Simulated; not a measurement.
# Molecular dynamics of Be$_{8}$H$_{15}$O$_{16}$, charge -1

The input (input.yaml):

```yaml
accuracy: low
crystal:
  lattice:
    - [-4.509896, -4.657455, 0.0]
    - [4.509896, -4.657455, 0.0]
    - [0.0, 0.0, 7.028111]
  atoms:
    - { symbol: Be, position: [0.9240869, 0.8827554, 0.8729665] }
    - { symbol: Be, position: [0.8259131, 0.3672446, 0.3729665] }
    - { symbol: Be, position: [0.1172446, 0.5759131, 0.1270335] }
    - { symbol: Be, position: [0.1327554, 0.1740869, 0.6270335] }
    - { symbol: H, position: [0.8399496, 0.565671, 0.9226295] }
    - { symbol: H, position: [0.9100504, 0.684329, 0.4226295] }
    - { symbol: H, position: [0.934329, 0.1600504, 0.0773705] }
    - { symbol: H, position: [0.315671, 0.5899496, 0.5773705] }
    - { symbol: H, position: [0.7234143, 0.3639714, 0.7142286] }
    - { symbol: H, position: [0.0265857, 0.8860286, 0.2142286] }
    - { symbol: H, position: [0.1360286, 0.2765857, 0.2857714] }
    - { symbol: H, position: [0.1139714, 0.4734143, 0.7857714] }
    - { symbol: O, position: [0.7827352, 0.6077496, 0.4451202] }
    - { symbol: O, position: [0.9672648, 0.6422503, 0.9451202] }
    - { symbol: O, position: [0.8922504, 0.2172648, 0.5548798] }
    - { symbol: O, position: [0.3577497, 0.5327352, 0.0548798] }
    - { symbol: O, position: [0.6315463, 0.4711659, 0.7734021] }
    - { symbol: O, position: [0.1184537, 0.7788341, 0.2734021] }
    - { symbol: O, position: [0.028834, 0.3684537, 0.2265979] }
    - { symbol: O, position: [0.2211659, 0.3815463, 0.7265979] }
    - { symbol: Be, position: [0.4240869, 0.3827554, 0.8729665] }
    - { symbol: Be, position: [0.3259131, 0.8672446, 0.3729665] }
    - { symbol: Be, position: [0.6172446, 0.0759131, 0.1270335] }
    - { symbol: Be, position: [0.6327554, 0.6740869, 0.6270335] }
    - { symbol: H, position: [0.3399496, 0.065671, 0.9226295] }
    - { symbol: H, position: [0.434329, 0.6600504, 0.0773705] }
    - { symbol: H, position: [0.815671, 0.0899496, 0.5773705] }
    - { symbol: H, position: [0.2234143, 0.8639714, 0.7142286] }
    - { symbol: H, position: [0.5265857, 0.3860286, 0.2142286] }
    - { symbol: H, position: [0.6360286, 0.7765857, 0.2857714] }
    - { symbol: H, position: [0.6139714, 0.9734143, 0.7857714] }
    - { symbol: O, position: [0.2827352, 0.1077496, 0.4451202] }
    - { symbol: O, position: [0.4672648, 0.1422503, 0.9451202] }
    - { symbol: O, position: [0.3922503, 0.7172648, 0.5548798] }
    - { symbol: O, position: [0.8577496, 0.0327352, 0.0548798] }
    - { symbol: O, position: [0.1315463, 0.971166, 0.7734021] }
    - { symbol: O, position: [0.6184537, 0.278834, 0.2734021] }
    - { symbol: O, position: [0.5288341, 0.8684537, 0.2265979] }
    - { symbol: O, position: [0.7211659, 0.8815463, 0.7265979] }
total_charge: -1
basis:
  ecutwfc: 420.0
kpoints:
  mp_grid: { grid: [2, 2, 2] }
hamiltonian:
  xc: pbesol
scf:
  occupations: { method: fermi_dirac, width: 0.05 }
  lower_state_search: "off"
md:
  timestep: 1.5
  n_steps: 40
  ensemble: nve
  temperature: 3000.0
  initial_velocities: maxwell_boltzmann
  seed: 489389
```

Run as:

```bash
$ dft run input.yaml --threads 1 --pin off --max-ram 3072MiB --backend cpu --events-out ev --progress --plain --runs-dir out
```

It starts from an unrelaxed structure (largest force component 2.15 eV/Å).

Output, in part (step lines):

```
md step     0: t =     0.00 fs  T =  3000.0 K  F+E_penalty+E_count = -9954.89953435 eV  E_kin = 14.735640 eV  conserved = -9940.16389448 eV  (10 SCF iters)
md step     1: t =     1.50 fs  T =  2482.9 K  F+E_penalty+E_count = -9951.22091179 eV  E_kin = 12.195638 eV  conserved = -9939.02527359 eV  (11 SCF iters)
md step     2: t =     3.00 fs  T =  2441.9 K  F+E_penalty+E_count = -9951.45944107 eV  E_kin = 11.994344 eV  conserved = -9939.46509691 eV  (11 SCF iters)
md step     3: t =     4.50 fs  T =  2069.6 K  F+E_penalty+E_count = -9949.42945053 eV  E_kin = 10.165635 eV  conserved = -9939.26381597 eV  (10 SCF iters)
md step     4: t =     6.00 fs  T =  1728.2 K  F+E_penalty+E_count = -9947.73085403 eV  E_kin = 8.488642 eV  conserved = -9939.24221159 eV  (10 SCF iters)
md step     5: t =     7.50 fs  T =  1522.9 K  F+E_penalty+E_count = -9946.80957255 eV  E_kin = 7.480242 eV  conserved = -9939.32933066 eV  (10 SCF iters)
md step     6: t =     9.00 fs  T =  1282.0 K  F+E_penalty+E_count = -9945.78195561 eV  E_kin = 6.297098 eV  conserved = -9939.48485719 eV  (10 SCF iters)
md step     7: t =    10.50 fs  T =  1189.6 K  F+E_penalty+E_count = -9944.77330906 eV  E_kin = 5.843013 eV  conserved = -9938.93029591 eV  (10 SCF iters)
md step     8: t =    12.00 fs  T =  1466.6 K  F+E_penalty+E_count = -9946.34511452 eV  E_kin = 7.203996 eV  conserved = -9939.14111866 eV  (11 SCF iters)
md step     9: t =    13.50 fs  T =  1339.1 K  F+E_penalty+E_count = -9945.45678813 eV  E_kin = 6.577675 eV  conserved = -9938.87911354 eV  (10 SCF iters)
md step    10: t =    15.00 fs  T =  1294.8 K  F+E_penalty+E_count = -9945.31883803 eV  E_kin = 6.359797 eV  conserved = -9938.95904077 eV  (10 SCF iters)
md step    11: t =    16.50 fs  T =  1270.3 K  F+E_penalty+E_count = -9945.14074448 eV  E_kin = 6.239548 eV  conserved = -9938.90119614 eV  (9 SCF iters)
md step    12: t =    18.00 fs  T =  1330.2 K  F+E_penalty+E_count = -9945.45478469 eV  E_kin = 6.533571 eV  conserved = -9938.92121327 eV  (10 SCF iters)
md step    13: t =    19.50 fs  T =  1436.7 K  F+E_penalty+E_count = -9946.04061666 eV  E_kin = 7.056708 eV  conserved = -9938.98390843 eV  (10 SCF iters)
md step    14: t =    21.00 fs  T =  1506.1 K  F+E_penalty+E_count = -9946.38619341 eV  E_kin = 7.397863 eV  conserved = -9938.98833050 eV  (10 SCF iters)
md step    15: t =    22.50 fs  T =  1282.1 K  F+E_penalty+E_count = -9945.28545304 eV  E_kin = 6.297367 eV  conserved = -9938.98808653 eV  (10 SCF iters)
md step    16: t =    24.00 fs  T =  1339.3 K  F+E_penalty+E_count = -9946.15758015 eV  E_kin = 6.578692 eV  conserved = -9939.57888810 eV  (11 SCF iters)
md step    17: t =    25.50 fs  T =  1296.1 K  F+E_penalty+E_count = -9945.80185142 eV  E_kin = 6.366410 eV  conserved = -9939.43544111 eV  (10 SCF iters)
md step    18: t =    27.00 fs  T =  1123.5 K  F+E_penalty+E_count = -9944.81047297 eV  E_kin = 5.518343 eV  conserved = -9939.29213008 eV  (11 SCF iters)
md step    19: t =    28.50 fs  T =  1117.7 K  F+E_penalty+E_count = -9944.94856950 eV  E_kin = 5.490021 eV  conserved = -9939.45854837 eV  (10 SCF iters)
md step    20: t =    30.00 fs  T =  1105.6 K  F+E_penalty+E_count = -9944.74699673 eV  E_kin = 5.430785 eV  conserved = -9939.31621154 eV  (10 SCF iters)
md step    21: t =    31.50 fs  T =  1216.8 K  F+E_penalty+E_count = -9945.67676732 eV  E_kin = 5.976850 eV  conserved = -9939.69991774 eV  (10 SCF iters)
md step    22: t =    33.00 fs  T =  1215.7 K  F+E_penalty+E_count = -9945.10693499 eV  E_kin = 5.971355 eV  conserved = -9939.13558002 eV  (10 SCF iters)
md step    23: t =    34.50 fs  T =  1488.8 K  F+E_penalty+E_count = -9946.85047526 eV  E_kin = 7.313028 eV  conserved = -9939.53744711 eV  (11 SCF iters)
md step    24: t =    36.00 fs  T =  1464.1 K  F+E_penalty+E_count = -9946.50746227 eV  E_kin = 7.191713 eV  conserved = -9939.31574961 eV  (10 SCF iters)
md step    25: t =    37.50 fs  T =  1554.3 K  F+E_penalty+E_count = -9947.10028318 eV  E_kin = 7.634542 eV  conserved = -9939.46574091 eV  (10 SCF iters)
md step    26: t =    39.00 fs  T =  1522.1 K  F+E_penalty+E_count = -9946.90909973 eV  E_kin = 7.476362 eV  conserved = -9939.43273768 eV  (11 SCF iters)
md step    27: t =    40.50 fs  T =  1561.0 K  F+E_penalty+E_count = -9947.12782636 eV  E_kin = 7.667551 eV  conserved = -9939.46027580 eV  (10 SCF iters)
md step    28: t =    42.00 fs  T =  1749.3 K  F+E_penalty+E_count = -9948.12102615 eV  E_kin = 8.592191 eV  conserved = -9939.52883544 eV  (11 SCF iters)
md step    29: t =    43.50 fs  T =  1720.7 K  F+E_penalty+E_count = -9948.06869646 eV  E_kin = 8.452082 eV  conserved = -9939.61661400 eV  (10 SCF iters)
md step    30: t =    45.00 fs  T =  1426.8 K  F+E_penalty+E_count = -9946.19308021 eV  E_kin = 7.008286 eV  conserved = -9939.18479382 eV  (10 SCF iters)
md step    31: t =    46.50 fs  T =  1537.5 K  F+E_penalty+E_count = -9947.16976902 eV  E_kin = 7.552191 eV  conserved = -9939.61757760 eV  (11 SCF iters)
md step    32: t =    48.00 fs  T =  1609.4 K  F+E_penalty+E_count = -9947.43339578 eV  E_kin = 7.905282 eV  conserved = -9939.52811332 eV  (11 SCF iters)
md step    33: t =    49.50 fs  T =  1575.0 K  F+E_penalty+E_count = -9947.30108852 eV  E_kin = 7.736070 eV  conserved = -9939.56501833 eV  (9 SCF iters)
md step    34: t =    51.00 fs  T =  1532.5 K  F+E_penalty+E_count = -9946.82286372 eV  E_kin = 7.527344 eV  conserved = -9939.29551982 eV  (10 SCF iters)
md step    35: t =    52.50 fs  T =  1802.8 K  F+E_penalty+E_count = -9948.65244828 eV  E_kin = 8.855355 eV  conserved = -9939.79709311 eV  (11 SCF iters)
md step    36: t =    54.00 fs  T =  1799.6 K  F+E_penalty+E_count = -9948.36852396 eV  E_kin = 8.839202 eV  conserved = -9939.52932222 eV  (10 SCF iters)
md step    37: t =    55.50 fs  T =  1811.7 K  F+E_penalty+E_count = -9948.52651771 eV  E_kin = 8.898693 eV  conserved = -9939.62782443 eV  (10 SCF iters)
md step    38: t =    57.00 fs  T =  1737.0 K  F+E_penalty+E_count = -9948.26943165 eV  E_kin = 8.532123 eV  conserved = -9939.73730910 eV  (11 SCF iters)
md step    39: t =    58.50 fs  T =  1571.7 K  F+E_penalty+E_count = -9947.20678438 eV  E_kin = 7.719966 eV  conserved = -9939.48681849 eV  (9 SCF iters)
md step    40: t =    60.00 fs  T =  1659.6 K  F+E_penalty+E_count = -9947.74523536 eV  E_kin = 8.151559 eV  conserved = -9939.59367592 eV  (10 SCF iters)
```

The run went to its last step. The conserved energy wandered by up to 32.9 meV per atom (net 14.6 meV per atom), which is poor conservation. The temperature averaged 0.52 of the 3000 K drawn at the start: a run that starts near a minimum puts about half its kinetic energy into the potential. A step of 1.5 fs is long for free X–H stretches (periods near 10 fs) and can bias their spread and the temperature. A run of 0.06 ps of so small a system gives no equilibrium averages. Limits of this set-up: low accuracy level, charged cell in a uniform background, uncorrected.

Mean squared displacements from the first frame to the last, about the centre of mass: Be 0.08 Å², H 0.26 Å², O 0.09 Å².

Last frame:

```xyz
39
Lattice="-4.5099 -4.6575 0.0000 4.5099 -4.6575 0.0000 0.0000 0.0000 7.0281" Properties=species:S:1:pos:R:3
Be 0.136 -8.284 6.369
Be -1.929 -5.481 2.592
Be 2.017 -3.364 0.736
Be 0.179 -1.387 4.660
H -1.540 -6.556 6.435
H -1.478 -7.497 3.266
H -3.611 -5.946 0.762
H 1.140 -4.246 4.284
H -1.990 -4.995 4.845
H 3.875 -4.157 1.680
H -0.101 -1.341 2.538
H 1.899 -2.744 5.509
O -0.851 -6.619 3.176
O -1.423 -7.529 6.618
O -3.090 -5.227 3.826
O 0.795 -4.398 0.060
O -0.954 -5.111 5.332
O 2.816 -4.091 1.700
O 1.327 -1.999 1.325
O 0.870 -2.703 5.443
Be -0.284 -3.909 5.896
Be 2.440 -5.268 2.529
Be -2.598 -3.442 0.927
Be -0.075 -6.046 4.430
H -1.200 -2.099 6.802
H 0.878 -5.160 0.545
H -3.781 -4.419 3.850
H 3.013 -5.016 5.114
H -0.416 -4.101 1.434
H 0.772 -6.455 1.482
H 1.628 -6.820 5.435
O -0.793 -1.280 3.330
O -1.358 -3.065 6.765
O 1.308 -5.013 3.681
O -3.648 -4.137 0.507
O 3.917 -5.117 5.494
O -1.283 -4.391 1.952
O 1.779 -6.700 1.778
O 0.773 -7.195 5.177
```

Time of the run: 9.1 min on 1 thread of Arm Neoverse V1, on a shared host, peak memory 0.67 GiB.
